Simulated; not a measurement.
# BaTiO3: a test of stability by relaxation and further scans, part 2 of 4

The task, for BaTiO3: disturb the structure and relax it again.

DFT PBE, scalar-relativistic, plane waves, PAW. The steps go on from the part before.

## Step 6: Relaxing from there

File input.yaml:

```yaml
crystal:
  lattice:
    - [4.0192501412, 0.0, 0.0]
    - [0.0, 4.0192501412, 0.0]
    - [0.0, 0.0, 4.0192501412]
  atoms:
    - { symbol: Ba, position: [0.5088875953, 0.4625397603, 0.4898781701] }
    - { symbol: Ti, position: [-0.0355503811, 0.1498409587, 0.0404873198] }
    - { symbol: O, position: [0.5088875953, -0.0374602397, -0.0101218299] }
    - { symbol: O, position: [0.0088875953, 0.4625397603, -0.0101218299] }
    - { symbol: O, position: [0.0088875953, -0.0374602397, 0.4898781701] }
basis:
  ecutwfc: 420
kpoints:
  mp_grid: { grid: [6, 6, 6] }
hamiltonian:
  xc: pbe
scf:
  occupations: { method: gaussian, width: 0.05 }
output:
  forces: true
  stress: true
  eigenvalues: true
relax:
  adjacent_minimum: "off"
  f_tol: 0.01
  max_steps: 80
  cell: { stress_tol: 0.1 }
```

The run is started by

```sh
$ dft run input.yaml --threads 1 --pin off --max-ram 2560MiB --backend cpu --events-out ev --progress --plain --runs-dir out
```

Output:

```text
Warning: RAYON_NUM_THREADS=1 ignored (pool sized by the plan → 1); use --threads N
Engine: dft, x86_64-unknown-linux-gnu
Pseudopotentials: kind: paw
Pseudopotential: Ba, paw, valence charge 10, recommended cutoff 420 eV (normal), Ba.paw
Pseudopotential: Ti, paw, valence charge 12, recommended cutoff 420 eV (normal), Ti.paw
Pseudopotential: O, paw, valence charge 6, recommended cutoff 420 eV (normal), O.paw
Functional definition: PBE
  parameter kappa = 0.804
  parameter beta = 0.06672455060314922
  exchange = pbe_x(kappa = kappa, mu = beta*pi^2/3)
  correlation = pbe_c(beta = beta)
Crystal: 5 atoms, lattice volume = 64.928 Å³
Basis set: ecut = 420 eV, 1309 PW (Γ), exchange–correlation on 54×54×54 points (8 copies of the dense FFT grid, shifted against one another)
Bands: 25, of which v1, the nominal top of the filled ones, is band 20 counted from 1 (19 counted from 0)
Symmetry: 1 space group operations
Space group: P1 (ITA 1), of the structure as read, at distance tolerance 4.0e-5 Å
k-points: 112 of 216 (time reversal used)
Non-local potential: Ba, projectors of the file, l = 0: 3, l = 1: 2, l = 2: 2, l = 3: 2
Non-local potential: Ti, projectors of the file, l = 0: 3, l = 1: 2, l = 2: 3, l = 3: 1
Non-local potential: O, projectors of the file, l = 0: 2, l = 1: 2, l = 2: 1
PAW form: soft (Blöchl's): semilocal exchange-correlation on the pseudo side does not see the compensation charge
PAW one-centre angular grid: Ba, 194 points (default); XC on 64 Gauss nodes
PAW one-centre angular grid: Ti, 590 points (default); XC on 64 Gauss nodes
PAW one-centre angular grid: O, 110 points (default); XC on 64 Gauss nodes
Initial density: superposition of atomic densities (neutral atoms: chi_scale 0, normalization atom), corrected by the library's trained network
Initial wavefunctions: pseudopotential atomic-orbital guess
Functional: x = pbe(κ = 0.804, μ = 0.2195149727645171), c = pbe(β = 0.06672455060314922)
SCF iter   1: F=—  HF=-10150.976921 eV  |F-HF|=—  |Δ(HF+E_count)|=         —  Δρ=2.12e-2  dr2=2.90e-1  ethr=1.77e-3  ⟨swp⟩=7.0  Hψ=14042  notcnv=0
preconditioner: auto → Resta (q_TF=auto, 2.517 Å⁻¹)  ε∞=4.8  [insulator: Δε(μ)=2.406 eV  Ē_g=13.401 eV  σ=0.050 eV  W_gap=1.00  n_scr=18 (ndim 8)  ℏωp=26.1 eV  f_vac=0.001  D(μ)=0.00/eV (n_scr^D=0)  ε∞_Penn≈4.8]
SCF iter   2: F=—  HF=-10150.928726 eV  |F-HF|=—  |Δ(HF+E_count)|=   4.82e-2  Δρ=1.11e-2  dr2=7.41e-2  ethr=7.24e-4  ⟨swp⟩=2.1  Hψ=4166  notcnv=0  defer=112
SCF iter   3: F=—  HF=-10150.919972 eV  |F-HF|=—  |Δ(HF+E_count)|=   8.75e-3  Δρ=2.41e-3  dr2=5.06e-3  ethr=1.85e-4  ⟨swp⟩=2.9  Hψ=5493  notcnv=0  defer=112
SCF iter   4: F=—  HF=-10150.920041 eV  |F-HF|=—  |Δ(HF+E_count)|=   6.97e-5  Δρ=8.38e-4  dr2=3.97e-4  ethr=1.26e-5  ⟨swp⟩=2.0  Hψ=4948  notcnv=0  defer=112
SCF iter   5: F=—  HF=-10150.920151 eV  |F-HF|=—  |Δ(HF+E_count)|=   1.09e-4  Δρ=1.98e-4  dr2=2.39e-5  ethr=9.92e-7  ⟨swp⟩=2.2  Hψ=4595  notcnv=0  defer=112
SCF iter   6: F=—  HF=-10150.920275 eV  |F-HF|=—  |Δ(HF+E_count)|=   1.24e-4  Δρ=4.49e-5  dr2=1.33e-6  ethr=5.96e-8  ⟨swp⟩=2.0  Hψ=4936  notcnv=0  defer=112
SCF iter   7: F=-10150.920276 eV  HF=-10150.920276 eV  |F-HF|=2.00e-8  |Δ(HF+E_count)|=   8.70e-7  Δρ=1.11e-5  dr2=8.30e-8  ethr=2.50e-10  ⟨swp⟩=10.4  Hψ=16913  notcnv=0
SCF 1 converged in 7 iterations: F = -10150.920276 eV  dr2 = 8.30e-8
relax step   1: F+E_penalty+E_count = -10150.92027558 eV  Δ(F+E_penalty+E_count) = +0.000e0 eV  max|allowed force component| = 4.522e1 eV/Å  Δτ_max = 0.0000 Å  P = +51.286 GPa  Ω = 64.928 Å³  (7 SCF iters, dr2 threshold 1.00e-7 eV, accepted)
Crystal: 5 atoms, lattice volume = 67.605 Å³
Basis set: ecut = 420 eV, 1341 PW (Γ), exchange–correlation on 54×54×54 points (8 copies of the dense FFT grid, shifted against one another)
Initial density: handed on by an earlier stage of this run
Initial wavefunctions: those handed on with the density
SCF iter   1: F=—  HF=-10157.499665 eV  |F-HF|=—  |Δ(HF+E_count)|=         —  Δρ=5.20e-2  dr2=1.63e0  ethr=3.10e-3  ⟨swp⟩=8.3  Hψ=14724  notcnv=0
preconditioner: auto → Resta (q_TF=auto, 2.500 Å⁻¹)  ε∞=5.1  [insulator: Δε(μ)=3.092 eV  Ē_g=12.180 eV  σ=0.050 eV  W_gap=1.00  n_scr=18 (ndim 8)  ℏωp=24.7 eV  f_vac=0.000  D(μ)=0.00/eV (n_scr^D=0)  ε∞_Penn≈5.1]
SCF iter   2: F=—  HF=-10157.211952 eV  |F-HF|=—  |Δ(HF+E_count)|=   2.88e-1  Δρ=2.28e-2  dr2=3.64e-1  ethr=3.10e-3  ⟨swp⟩=3.2  Hψ=5750  notcnv=0  defer=112
SCF iter   3: F=—  HF=-10157.148250 eV  |F-HF|=—  |Δ(HF+E_count)|=   6.37e-2  Δρ=3.06e-3  dr2=4.98e-3  ethr=9.09e-4  ⟨swp⟩=3.3  Hψ=5419  notcnv=0  defer=112
SCF iter   4: F=—  HF=-10157.147872 eV  |F-HF|=—  |Δ(HF+E_count)|=   3.79e-4  Δρ=8.93e-4  dr2=6.10e-4  ethr=1.24e-5  ⟨swp⟩=2.1  Hψ=5575  notcnv=0  defer=112
SCF iter   5: F=—  HF=-10157.147923 eV  |F-HF|=—  |Δ(HF+E_count)|=   5.15e-5  Δρ=2.54e-4  dr2=5.99e-5  ethr=1.52e-6  ⟨swp⟩=2.8  Hψ=5005  notcnv=0  defer=112
SCF iter   6: F=—  HF=-10157.147937 eV  |F-HF|=—  |Δ(HF+E_count)|=   1.44e-5  Δρ=8.58e-5  dr2=4.55e-6  ethr=1.50e-7  ⟨swp⟩=2.0  Hψ=4714  notcnv=0  defer=112
SCF iter   7: F=-10157.147937 eV  HF=-10157.147937 eV  |F-HF|=6.71e-8  |Δ(HF+E_count)|=   1.53e-7  Δρ=2.76e-5  dr2=4.46e-7  ethr=1.25e-9  ⟨swp⟩=12.5  Hψ=16857  notcnv=0
SCF 2 converged in 7 iterations: F = -10157.147937 eV  dr2 = 4.46e-7
relax step   2: F+E_penalty+E_count = -10157.14793724 eV  Δ(F+E_penalty+E_count) = -6.228e0 eV  max|allowed force component| = 1.745e1 eV/Å  Δτ_max = 0.1941 Å  P = +16.708 GPa  Ω = 67.605 Å³  energy of the carried Pulay correction = -8.831e-3 eV  (7 SCF iters, dr2 threshold 5.00e-7 eV, accepted)
Crystal: 5 atoms, lattice volume = 70.589 Å³
Basis set: ecut = 420 eV, 1365 PW (Γ), exchange–correlation on 54×54×54 points (8 copies of the dense FFT grid, shifted against one another)
iter 1 solved again at ethr=1.87e-3 eV; its pass at ethr=3.10e-3 eV (dr2=7.46e-1 eV) is discarded
SCF iter   1: F=—  HF=-10159.356197 eV  |F-HF|=—  |Δ(HF+E_count)|=         —  Δρ=3.82e-2  dr2=7.46e-1  ethr=1.87e-3  ⟨swp⟩=1.0  Hψ=19673  notcnv=0
preconditioner: auto → Resta (q_TF=auto, 2.482 Å⁻¹)  ε∞=5.5  [insulator: Δε(μ)=2.587 eV  Ē_g=11.438 eV  σ=0.050 eV  W_gap=1.00  n_scr=18 (ndim 8)  ℏωp=24.2 eV  f_vac=0.000  D(μ)=0.00/eV (n_scr^D=0)  ε∞_Penn≈5.5]
SCF iter   2: F=—  HF=-10159.193162 eV  |F-HF|=—  |Δ(HF+E_count)|=   1.63e-1  Δρ=1.61e-2  dr2=1.60e-1  ethr=1.86e-3  ⟨swp⟩=2.4  Hψ=5194  notcnv=0  defer=13
SCF iter   3: F=—  HF=-10159.161239 eV  |F-HF|=—  |Δ(HF+E_count)|=   3.19e-2  Δρ=2.89e-3  dr2=7.05e-3  ethr=3.99e-4  ⟨swp⟩=2.9  Hψ=6211  notcnv=0  defer=85
SCF iter   4: F=—  HF=-10159.160531 eV  |F-HF|=—  |Δ(HF+E_count)|=   7.08e-4  Δρ=7.79e-4  dr2=6.63e-4  ethr=1.76e-5  ⟨swp⟩=2.2  Hψ=4886  notcnv=0  defer=85
SCF iter   5: F=—  HF=-10159.160560 eV  |F-HF|=—  |Δ(HF+E_count)|=   2.89e-5  Δρ=2.82e-4  dr2=6.97e-5  ethr=1.66e-6  ⟨swp⟩=2.1  Hψ=4574  notcnv=0  defer=85
SCF iter   6: F=—  HF=-10159.160526 eV  |F-HF|=—  |Δ(HF+E_count)|=   3.34e-5  Δρ=8.29e-5  dr2=4.94e-6  ethr=1.74e-7  ⟨swp⟩=2.2  Hψ=4969  notcnv=0  defer=85
SCF iter   7: F=—  HF=-10159.160527 eV  |F-HF|=—  |Δ(HF+E_count)|=   8.45e-7  Δρ=2.92e-5  dr2=5.00e-7  ethr=1.25e-9  ⟨swp⟩=11.9  Hψ=17199  notcnv=0
SCF iter   8: F=-10159.160528 eV  HF=-10159.160527 eV  |F-HF|=1.30e-8  |Δ(HF+E_count)|=   1.54e-7  Δρ=7.46e-6  dr2=4.47e-8  ethr=1.25e-9  ⟨swp⟩=5.6  Hψ=12195  notcnv=0
SCF 3 converged in 8 iterations: F = -10159.160528 eV  dr2 = 4.47e-8
relax step   3: F+E_penalty+E_count = -10159.16052751 eV  Δ(F+E_penalty+E_count) = -2.013e0 eV  max|allowed force component| = 5.177e0 eV/Å  Δτ_max = 0.1910 Å  P = +0.098 GPa  Ω = 70.589 Å³  energy of the carried Pulay correction = -1.827e-2 eV  (8 SCF iters, dr2 threshold 5.00e-7 eV, accepted)
[... from here on, the SCF cycles and remarks between the steps are left out ...]
relax step   4: F+E_penalty+E_count = -10159.47802061 eV  Δ(F+E_penalty+E_count) = -3.175e-1 eV  max|allowed force component| = 1.255e0 eV/Å  Δτ_max = 0.0823 Å  P = -1.939 GPa  Ω = 69.325 Å³  energy of the carried Pulay correction = -1.432e-2 eV  (7 SCF iters, dr2 threshold 5.00e-7 eV, accepted)
relax step   5: F+E_penalty+E_count = -10159.58552071 eV  Δ(F+E_penalty+E_count) = -1.075e-1 eV  max|allowed force component| = 2.488e-1 eV/Å  Δτ_max = 0.1251 Å  P = +3.849 GPa  Ω = 64.735 Å³  energy of the carried Pulay correction = +6.512e-4 eV  (6 SCF iters, dr2 threshold 5.00e-7 eV, accepted)
relax step   6: F+E_penalty+E_count = -10159.61058315 eV  Δ(F+E_penalty+E_count) = -2.506e-2 eV  max|allowed force component| = 2.643e-1 eV/Å  Δτ_max = 0.1128 Å  P = +0.043 GPa  Ω = 66.320 Å³  energy of the carried Pulay correction = -4.635e-3 eV  (6 SCF iters, dr2 threshold 5.00e-7 eV, accepted)
relax step   7: F+E_penalty+E_count = -10159.62400137 eV  Δ(F+E_penalty+E_count) = -1.342e-2 eV  max|allowed force component| = 6.304e-2 eV/Å  Δτ_max = 0.0384 Å  P = +0.394 GPa  Ω = 66.772 Å³  energy of the carried Pulay correction = -6.120e-3 eV  (6 SCF iters, dr2 threshold 5.00e-7 eV, accepted)
relax step   8: F+E_penalty+E_count = -10159.62461605 eV  Δ(F+E_penalty+E_count) = -6.147e-4 eV  max|allowed force component| = 3.168e-3 eV/Å  Δτ_max = 0.0075 Å  P = +0.003 GPa  Ω = 66.786 Å³  energy of the carried Pulay correction = -6.166e-3 eV  (6 SCF iters, dr2 threshold 5.00e-7 eV, accepted)
relax step   9: F+E_penalty+E_count = -10159.63236437 eV  Δ(F+E_penalty+E_count) = -7.748e-3 eV  max|allowed force component| = 3.247e-3 eV/Å  Δτ_max = 0.0000 Å  P = +0.204 GPa  Ω = 66.786 Å³  stress off target by 2.13e-1 GPa  SCF on the basis re-selected at this cell (its energy is not comparable with the rows above)  (6 SCF iters)
relax step  10: F+E_penalty+E_count = -10159.63202399 eV  Δ(F+E_penalty+E_count) = +3.404e-4 eV  max|allowed force component| = 2.048e-3 eV/Å  Δτ_max = 0.0022 Å  P = +0.009 GPa  Ω = 66.915 Å³  energy of the carried Pulay correction = -4.233e-4 eV  (6 SCF iters, dr2 threshold 1.13e-7 eV, accepted)
iter 1 solved again at ethr=2.46e-8 eV; its pass at ethr=3.10e-3 eV (dr2=9.83e-6 eV) is discarded
SCF iter   1: F=—  HF=-10159.632290 eV  |F-HF|=—  |Δ(HF+E_count)|=         —  Δρ=3.33e-5  dr2=4.38e-8  ethr=2.46e-8  ⟨swp⟩=3.2  Hψ=22515  notcnv=0
preconditioner: auto → Resta (q_TF=auto, 2.504 Å⁻¹)  ε∞=5.5  [insulator: Δε(μ)=2.628 eV  Ē_g=12.050 eV  σ=0.050 eV  W_gap=1.00  n_scr=18 (ndim 8)  ℏωp=25.7 eV  f_vac=0.000  D(μ)=0.00/eV (n_scr^D=0)  ε∞_Penn≈5.5]
SCF iter   2: F=—  HF=-10159.632421 eV  |F-HF|=—  |Δ(HF+E_count)|=   1.31e-4  Δρ=1.63e-5  dr2=8.82e-9  ethr=1.09e-10  ⟨swp⟩=3.0  Hψ=6427  notcnv=0
SCF iter   3: F=—  HF=-10159.632422 eV  |F-HF|=—  |Δ(HF+E_count)|=   1.17e-6  Δρ=6.04e-6  dr2=1.55e-9  ethr=2.20e-11  ⟨swp⟩=2.5  Hψ=4877  notcnv=0
iter 4 did not close the SCF: its close was put off for the readings that it lacked (scf_convergence_deferred on its scf_iter line)
SCF iter   4: F=-10159.632422 eV  HF=-10159.632422 eV  |F-HF|=8.66e-10  |Δ(HF+E_count)|=   1.80e-7  Δρ=6.20e-7  dr2=4.57e-11  ethr=3.86e-12  ⟨swp⟩=2.3  Hψ=4584  notcnv=0
iter 5 did not close the SCF: its close was put off for the readings that it lacked (scf_convergence_deferred on its scf_iter line)
SCF iter   5: F=-10159.632422 eV  HF=-10159.632422 eV  |F-HF|=2.18e-11  |Δ(HF+E_count)|=  8.59e-10  Δρ=1.15e-7  dr2=3.14e-12  ethr=1.00e-12  ⟨swp⟩=1.0  Hψ=2804  notcnv=0
iter 6 did not close the SCF: its close was put off for the readings that it lacked (scf_convergence_deferred on its scf_iter line)
SCF iter   6: F=-10159.632422 eV  HF=-10159.632422 eV  |F-HF|=3.64e-12  |Δ(HF+E_count)|=  2.00e-11  Δρ=3.54e-8  dr2=2.98e-13  ethr=1.00e-12  ⟨swp⟩=1.0  Hψ=2802  notcnv=0
iter 7 did not close the SCF: its close was put off for the readings that it lacked (scf_convergence_deferred on its scf_iter line)
SCF iter   7: F=-10159.632422 eV  HF=-10159.632422 eV  |F-HF|=3.64e-12  |Δ(HF+E_count)|=  7.28e-12  Δρ=1.08e-8  dr2=1.86e-14  ethr=1.00e-12  ⟨swp⟩=1.0  Hψ=2802  notcnv=0
SCF iter   8: F=-10159.632422 eV  HF=-10159.632422 eV  |F-HF|=3.64e-12  |Δ(HF+E_count)|=  3.64e-12  Δρ=3.32e-9  dr2=1.63e-15  ethr=1.00e-12  ⟨swp⟩=2.9  Hψ=6594  notcnv=0
SCF 11 converged in 8 iterations: F = -10159.632422 eV  dr2 = 1.63e-15
relax step  11: F+E_penalty+E_count = -10159.63242217 eV  Δ(F+E_penalty+E_count) = -3.982e-4 eV  max|allowed force component| = 2.045e-3 eV/Å  Δτ_max = 0.0000 Å  P = +0.014 GPa  Ω = 66.915 Å³  stress off target by 3.64e-2 GPa  SCF on the basis re-selected at this cell (its energy is not comparable with the rows above)  (8 SCF iters)
basis re-selected at this cell: Δ(F+E_penalty+E_count) = -3.982e-4 eV, ΔP = +0.005 GPa vs the last step (what re-selecting the basis moved, of the pressure what is left beyond the Pulay correction that the steps carried, after the strain that the cell walked since its last selection, with what the two solves' SCF thresholds leave and, on support functions, any second-order correction that the steps lacked; it is no measure of the basis error at this ecutwfc). This SCF's stress stands 3.64e-2 GPa from its target on what of the cell is left free (relax.cell.stress_tol is 1.00e-1 GPa) and its largest allowed force component is 2.04e-3 eV/Å (relax.f_tol is 1.00e-2 eV/Å): within both
SCF converged after 8 iterations
Free energy (F): -10159.632422 eV
Harris-Foulkes:  -10159.632422 eV  (|F-HF|=3.64e-12)
Internal energy: -10159.632422 eV  (E = F + TS)
E sigma→0 (E₀):  -10159.632422 eV
Fermi energy:    10.950002 eV
--- Per-component energies (eV) ---
  E_band       = -162.718213
  E_kinetic    = 968.680469
  E_local      = -2182.618847  (includes V_loc(G=0)·N_el)
  E_nonlocal   = 203.918358
  E_hartree    = 850.973350
  E_xc         = -490.846166
  E_vxc        = -545.249265  (∫ρ·V_xc dr)
  E_paw        = -6744.751997  (= ΣΔE_a)
  E_vpaw       = -309.403008  (= ΣTr[D̂ρ^β])
  E_aug_tail   = 0.007381  (compensation charges beyond the density's cutoff)
  E_ewald      = -2764.994970
  E_smearing   = -0.000000  (= −TS)
  E_closure    = 0.000000  (closes the sum)
  Σ components = -10159.632422   (vs F -10159.632422, Δ=0.00e0)
--- Forces (eV/Å), atoms counted from 1 ---
  atom   1  Ba     0.00194227    -0.00164244    -0.00204434
  atom   2  Ti    -0.00126402    -0.00069668     0.00193497
  atom   3  O     -0.00001944     0.00086515     0.00044548
  atom   4  O      0.00021847     0.00033016    -0.00038517
  atom   5  O     -0.00088035     0.00114696     0.00005215
  max |Σ_I F_I| component: 3.14e-6 eV/Å
--- Stress (GPa, compression-positive) ---
        0.012466      -0.011647      -0.009443
       -0.011647       0.021844       0.010624
       -0.009443       0.010624       0.006763
  P = ⅓ Tr σ = 0.0137 GPa (0.137 kbar)
--- Band table (eV; the first three rows and the last of 112) ---
  k-point 0: bands = ["-46.5653", "-22.8335", "-22.8330", "-22.8307", "-15.0954", "-7.0226", "-6.3612", "-6.3602", "-0.2683", "-0.2677", "-0.2674", "7.4830", "7.4834", "7.4841", "8.2787", "8.2793", "8.6325", "8.9825", "9.1311", "9.1312", "12.2639", "12.2665", "12.4540", "14.1892", "14.1901"]
  k-point 1: bands = ["-46.5651", "-22.8432", "-22.8330", "-22.8310", "-15.0718", "-7.0331", "-6.3535", "-6.3451", "-0.2351", "-0.2332", "-0.1836", "7.0597", "7.4188", "7.4337", "8.0554", "8.0683", "8.4705", "8.6414", "9.0435", "9.0986", "12.2879", "12.5763", "12.5948", "14.1867", "14.7378"]
  k-point 2: bands = ["-46.5648", "-22.8646", "-22.8321", "-22.8302", "-15.0239", "-7.1211", "-6.3385", "-6.2331", "-0.1684", "-0.1609", "-0.0181", "6.2949", "7.2255", "7.2433", "7.7568", "7.7705", "8.1596", "8.2588", "8.7805", "8.8720", "12.3750", "13.0842", "13.2304", "14.1687", "15.3906"]
  k-point 111: bands = ["-46.5632", "-22.8715", "-22.8711", "-22.8684", "-14.8809", "-6.2182", "-6.1942", "-6.1932", "-0.8888", "-0.8883", "-0.8722", "5.4888", "6.2157", "6.2163", "7.3116", "7.3120", "7.3757", "9.6029", "9.6040", "9.6362", "13.8455", "14.0627", "14.0635", "16.1063", "16.1076"]
--- Relaxed structure (9 steps of the walk, 9 accepted, 2 SCFs on fresh bases) ---
  F+E_penalty+E_count = -10159.63242217 eV   max|allowed force component| = 2.045e-3 eV/Å   (the final SCF, on the basis selected at the relaxed cell)
  cell:  # Å, volume = 66.9146 Å³
    - [4.059385850247771, -0.010563395425455731, -0.010549215600772491]
    - [-0.010563395425455731, 4.060324627643979, 0.010607519617731069]
    - [-0.010549215600772491, 0.010607519617731069, 4.0598395337487165]
  atoms:
    - { symbol: Ba, position: [0.4907260556912772, 0.5093458125395546, 0.5092980000809083] }
    - { symbol: Ti, position: [-0.02339129475540707, 0.023551366282952173, 0.02342638425402424] }
    - { symbol: O, position: [0.5179608286442289, -0.007411495101970198, -0.007397555905079712] }
    - { symbol: O, position: [0.007314852035877437, 0.4819242904323245, -0.007320422677160849] }
    - { symbol: O, position: [0.007389558484023473, -0.007409974252861094, 0.481993594447308] }
```

Wall time 3.7 min (1 thread of Intel Xeon Platinum 8259CL at 2.50GHz (Skylake/Cascade Lake), shared host); peak memory 0.56 GiB.

Relaxation path:

| step | E - E(step 1) (eV/cell) | largest force component (eV/Å) | pressure (GPa) | volume (Å³) |
| --- | --- | --- | --- | --- |
| 1 | 0.0000 | 45.2190 | 51.29 | 64.93 |
| 2 | -6.2277 | 17.4454 | 16.71 | 67.61 |
| 3 | -8.2403 | 5.1770 | 0.10 | 70.59 |
| 4 | -8.5577 | 1.2554 | -1.94 | 69.33 |
| 5 | -8.6652 | 0.2488 | 3.85 | 64.74 |
| 6 | -8.6903 | 0.2643 | 0.04 | 66.32 |
| 7 | -8.7037 | 0.0630 | 0.39 | 66.77 |
| 8 | -8.7043 | 0.0032 | 0.00 | 66.79 |
| 9 | -8.7121 | 0.0032 | 0.20 | 66.79 |
| 10 | -8.7117 | 0.0020 | 0.01 | 66.91 |
| 11 | -8.7121 | 0.0020 | 0.01 | 66.91 |

Step 1 is the start. Steps 9, 11 each repeat the geometry before them on a plane-wave basis chosen anew, so the energy can jump there without any move.

|  | before | after | change |
| --- | --- | --- | --- |
| a (Å) | 4.019 | 4.059 | +1.0 % |
| b (Å) | 4.019 | 4.060 | +1.0 % |
| c (Å) | 4.019 | 4.060 | +1.0 % |
| α (°) | 90.00 | 89.70 | -0.3 % |
| β (°) | 90.00 | 90.30 | +0.3 % |
| γ (°) | 90.00 | 90.30 | +0.3 % |
| volume (Å³/atom) | 12.99 | 13.38 | +3.1 % |
| shortest distance (Å) | 1.286 | 1.868 | +45.3 % |
| space group (0.01 Å) | P1 | R3m | changed |

## Step 7: The same system, input altered

File input.yaml:

```yaml
crystal:
  lattice:
    - [4.0593858502, -0.0105633954, -0.0105492156]
    - [-0.0105633954, 4.0603246276, 0.0106075196]
    - [-0.0105492156, 0.0106075196, 4.0598395337]
  atoms:
    - { symbol: Ba, position: [0.4907260557, 0.5093458125, 0.5092980001] }
    - { symbol: Ti, position: [-0.0233912948, 0.0235513663, 0.0234263843] }
    - { symbol: O, position: [0.5179608286, -0.0074114951, -0.0073975559] }
    - { symbol: O, position: [0.007314852, 0.4819242904, -0.0073204227] }
    - { symbol: O, position: [0.0073895585, -0.0074099743, 0.4819935944] }
basis:
  ecutwfc: 420
kpoints:
  mp_grid: { grid: [6, 6, 6] }
hamiltonian:
  xc: pbe
scf:
  occupations: { method: gaussian, width: 0.05 }
  eigensolver: { kind: davidson }
output:
  forces: true
  eigenvalues: true
  stress: true
```

The run is started by

```sh
$ dft run input.yaml --threads 1 --pin off --max-ram 2560MiB --backend cpu --events-out ev --progress --plain --runs-dir out
```

Output (excerpt; [...] marks lines left out):

```text
Warning: RAYON_NUM_THREADS=1 ignored (pool sized by the plan → 1); use --threads N
[...]
[... 5 set-up lines as earlier in the session ...]
[...]
Crystal: 5 atoms, lattice volume = 66.915 Å³
[...]
  atom   2  Ti    -0.00135226    -0.00060818     0.00202339
  atom   3  O      0.00005166     0.00087888     0.00045944
  atom   4  O      0.00020439     0.00025886    -0.00037137
  atom   5  O     -0.00089421     0.00116100    -0.00001713
[...]
--- Stress (GPa, compression-positive) ---
        0.012164      -0.011671      -0.009468
       -0.011671       0.021546       0.010648
       -0.009468       0.010648       0.006467
  P = ⅓ Tr σ = 0.0134 GPa (0.134 kbar)
--- Band table (eV; the first three rows and the last of 112) ---
[... band rows left out ...]
[...]
```

Run time: 24 s. Hardware: 1 thread of Intel Xeon Platinum 8259CL at 2.50GHz (Skylake/Cascade Lake), shared host; peak memory 0.43 GiB.

## Step 8: A look at that input

The program finished normally. That alone doesn't make the input a sound one.

The shortest distance in the input is 1.87 Å, between atoms 2 (Ti) and 4 (O).


```tsv
run	ending	energy change	pressure (GPa)	gap (eV)	force (eV/Å)	cycles	time
step 6	converged	0	0.0	2.63	0.00	-	3.7 min
altered	converged	0.0 meV/atom	0.0	2.63	0.00	6	24 s
```

Same state: the changed solver leaves the energy within 0.5 meV/atom.

## Step 9: Breaking the symmetry

All atoms moved at random, sigma 0.4 Å a component. Displacements in the unstrained cell, with the mean shift removed:

```tsv
atom	ux (Å)	uy (Å)	uz (Å)
Ba1	0.003	-0.278	0.054
Ti2	-0.138	0.133	-0.236
O3	0.181	-0.015	-0.020
O4	0.101	-0.142	0.626
O5	-0.147	0.303	-0.424
```

(Part 2 of 4 ends here.)
